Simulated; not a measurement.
# WS2: N on a S site

Aim: put N on a S site into a supercell of WS2, relax it, and see where its spin, its levels and any extra charge sit.

Method: DFT PBE, scalar-relativistic, plane waves, PAW.

## 1. The starting structure

It takes space group P3m1 (No. 156, trigonal). Conventional cell: a = 3.183 Å, b = 3.183 Å, c = 28.532 Å, α = 90.00°, β = 90.00°, γ = 120.00°. W (site symmetry 3m) is surrounded by 6 S at 2.41 Å. Around S (site symmetry 3m) lie 3 W at 2.41 Å. Only part of the 9 independent sites is listed.

As a file:

```cif
data_structure
_symmetry_space_group_name_H-M 'P 1'
_symmetry_Int_Tables_number 1
_cell_length_a 6.3659
_cell_length_b 6.3659
_cell_length_c 28.7092
_cell_angle_alpha 86.822
_cell_angle_beta 83.635
_cell_angle_gamma 60.000
_cell_volume 1001.35
loop_
_atom_site_label
_atom_site_type_symbol
_atom_site_fract_x
_atom_site_fract_y
_atom_site_fract_z
_atom_site_occupancy
W1 W 0.83702 0.66667 0.65929 1
W2 W 0.33702 0.66667 0.65929 1
W3 W 0.83702 0.16667 0.65929 1
W4 W 0.33702 0.16667 0.65929 1
W5 W 0.89057 0.33333 0.88553 1
W6 W 0.39057 0.33333 0.88553 1
W7 W 0.89057 0.83333 0.88553 1
W8 W 0.39057 0.83333 0.88553 1
W9 W 0.61615 0.33333 0.43436 1
W10 W 0.11615 0.33333 0.43436 1
W11 W 0.61615 0.83333 0.43436 1
W12 W 0.11615 0.83333 0.43436 1
S1 S 0.69657 0.66667 0.94019 1
S2 S 0.19657 0.66667 0.94019 1
S3 S 0.69657 0.16667 0.94019 1
S4 S 0.19657 0.16667 0.94019 1
S5 S 0.92215 0.66667 0.48903 1
S6 S 0.42215 0.66667 0.48903 1
S7 S 0.92215 0.16667 0.48903 1
S8 S 0.42215 0.16667 0.48903 1
S9 S 0.97636 0.33333 0.71395 1
S10 S 0.47636 0.33333 0.71395 1
S11 S 0.97636 0.83333 0.71395 1
S12 S 0.47636 0.83333 0.71395 1
S13 S 0.75124 0.66667 0.83085 1
S14 S 0.25124 0.66667 0.83085 1
S15 S 0.75124 0.16667 0.83085 1
S16 S 0.25124 0.16667 0.83085 1
S17 S 0.97681 0.66667 0.37971 1
S18 S 0.47681 0.66667 0.37971 1
S19 S 0.97681 0.16667 0.37971 1
S20 S 0.47681 0.16667 0.37971 1
S21 S 0.53102 0.33333 0.60462 1
S22 S 0.03102 0.33333 0.60462 1
S23 S 0.53102 0.83333 0.60462 1
S24 S 0.03102 0.83333 0.60462 1
```

The runs take a perfect supercell of 36 atoms; the defect goes to fractional position (0.697, 0.667, 0.940).

## 2. The perfect supercell

Input file input.yaml:

```yaml
crystal:
  lattice:
    - [-3.182954, -5.513038, 0.0]
    - [3.182954, -5.513038, 0.0]
    - [-1.591477, -2.756519, 28.532218]
  atoms:
    - { symbol: W, position: [0.837023, 0.666667, 0.659287] }
    - { symbol: W, position: [0.337023, 0.666667, 0.659287] }
    - { symbol: W, position: [0.837023, 0.166667, 0.659287] }
    - { symbol: W, position: [0.337023, 0.166667, 0.659287] }
    - { symbol: W, position: [0.890566, 0.333334, 0.885534] }
    - { symbol: W, position: [0.390566, 0.333334, 0.885534] }
    - { symbol: W, position: [0.890566, 0.833334, 0.885534] }
    - { symbol: W, position: [0.390566, 0.833334, 0.885534] }
    - { symbol: W, position: [0.616152, 0.333334, 0.434362] }
    - { symbol: W, position: [0.116152, 0.333334, 0.434362] }
    - { symbol: W, position: [0.616152, 0.833334, 0.434362] }
    - { symbol: W, position: [0.116152, 0.833334, 0.434362] }
    - { symbol: S, position: [0.696574, 0.666666, 0.940186] }
    - { symbol: S, position: [0.196574, 0.666666, 0.940186] }
    - { symbol: S, position: [0.696574, 0.166666, 0.940186] }
    - { symbol: S, position: [0.196574, 0.166666, 0.940186] }
    - { symbol: S, position: [0.922151, 0.666667, 0.489031] }
    - { symbol: S, position: [0.422151, 0.666667, 0.489031] }
    - { symbol: S, position: [0.922151, 0.166667, 0.489031] }
    - { symbol: S, position: [0.422151, 0.166667, 0.489031] }
    - { symbol: S, position: [0.976357, 0.333334, 0.713952] }
    - { symbol: S, position: [0.476357, 0.333334, 0.713952] }
    - { symbol: S, position: [0.976357, 0.833334, 0.713952] }
    - { symbol: S, position: [0.476357, 0.833334, 0.713952] }
    - { symbol: S, position: [0.751243, 0.666666, 0.830848] }
    - { symbol: S, position: [0.251243, 0.666666, 0.830848] }
    - { symbol: S, position: [0.751243, 0.166666, 0.830848] }
    - { symbol: S, position: [0.251243, 0.166666, 0.830848] }
    - { symbol: S, position: [0.976812, 0.666666, 0.37971] }
    - { symbol: S, position: [0.476812, 0.666666, 0.37971] }
    - { symbol: S, position: [0.976812, 0.166666, 0.37971] }
    - { symbol: S, position: [0.476812, 0.166666, 0.37971] }
    - { symbol: S, position: [0.531021, 0.333333, 0.604625] }
    - { symbol: S, position: [0.031021, 0.333333, 0.604625] }
    - { symbol: S, position: [0.531021, 0.833333, 0.604625] }
    - { symbol: S, position: [0.031021, 0.833333, 0.604625] }
basis:
  ecutwfc: 420
  fft_grid_basis: typed
kpoints:
  mp_grid: { grid: [2, 2, 2] }
hamiltonian:
  xc: pbe
  pseudopotentials: { kind: paw }
scf:
  occupations: { method: gaussian, width: 0.05 }
output:
  forces: true
  stress: false
  eigenvalues: true
  bader: false
  write_density: true
  volumetric_format: npy
```

Run with:

```sh
$ dft run input.yaml --threads 4 --pin off --max-ram 10240MiB --backend cpu --events-out ev --progress --plain --runs-dir out
```

What it wrote, shortened:

```text
Warning: RAYON_NUM_THREADS=4 ignored (pool sized by the plan → 4); use --threads N
[...]
Pseudopotentials: kind: paw
Pseudopotential: W, paw, valence charge 14, recommended cutoff 420 eV (normal), W.paw
Pseudopotential: S, paw, valence charge 6, recommended cutoff 420 eV (normal), S.paw
Functional definition: PBE
[...]
Crystal: 36 atoms, lattice volume = 1001.352 Å³
Basis set: ecut = 420 eV, 19635 PW (Γ), exchange–correlation on 90×90×384 points (8 copies of the dense FFT grid, shifted against one another)
Bands: 192, of which v1, the nominal top of the filled ones, is band 156 counted from 1 (155 counted from 0)
Symmetry: 8 space group operations
Space group: P3m1 (ITA 156), of the structure as read, at distance tolerance 1.0e-4 Å
[...]
SCF iter   9: F=-146297.727637 eV  HF=-146297.727637 eV  |F-HF|=8.54e-8  |Δ(HF+E_count)|=   1.64e-8  Δρ=1.30e-6  dr2=9.51e-8  ethr=3.21e-11  ⟨swp⟩=12.8  Hψ=5032  notcnv=0
[...]
SCF converged after 9 iterations
Free energy (F): -146297.727637 eV
[...]
E sigma→0 (E₀):  -146297.727637 eV
Fermi energy:    6.298864 eV
[...]
--- Forces (eV/Å), atoms counted from 1 ---
  atom   1  W     -0.00001842     0.00001063     0.00374271
  atom   2  W     -0.00001842     0.00001063     0.00374271
  atom   3  W     -0.00001842     0.00001063     0.00374271
  atom   4  W     -0.00001842     0.00001063     0.00374271
  atom   5  W     -0.00013731     0.00007927     0.00905849
  atom   6  W     -0.00013731     0.00007927     0.00905849
  atom   7  W     -0.00013731     0.00007927     0.00905849
  atom   8  W     -0.00013731     0.00007927     0.00905849
[...]
--- Band table (eV; the first three rows and the last of 6) ---
[...]
```

Wall time 35 s (4 threads of Arm Neoverse N1, shared host); peak memory 4 GiB.

(Part 1 of 3 ends here.)
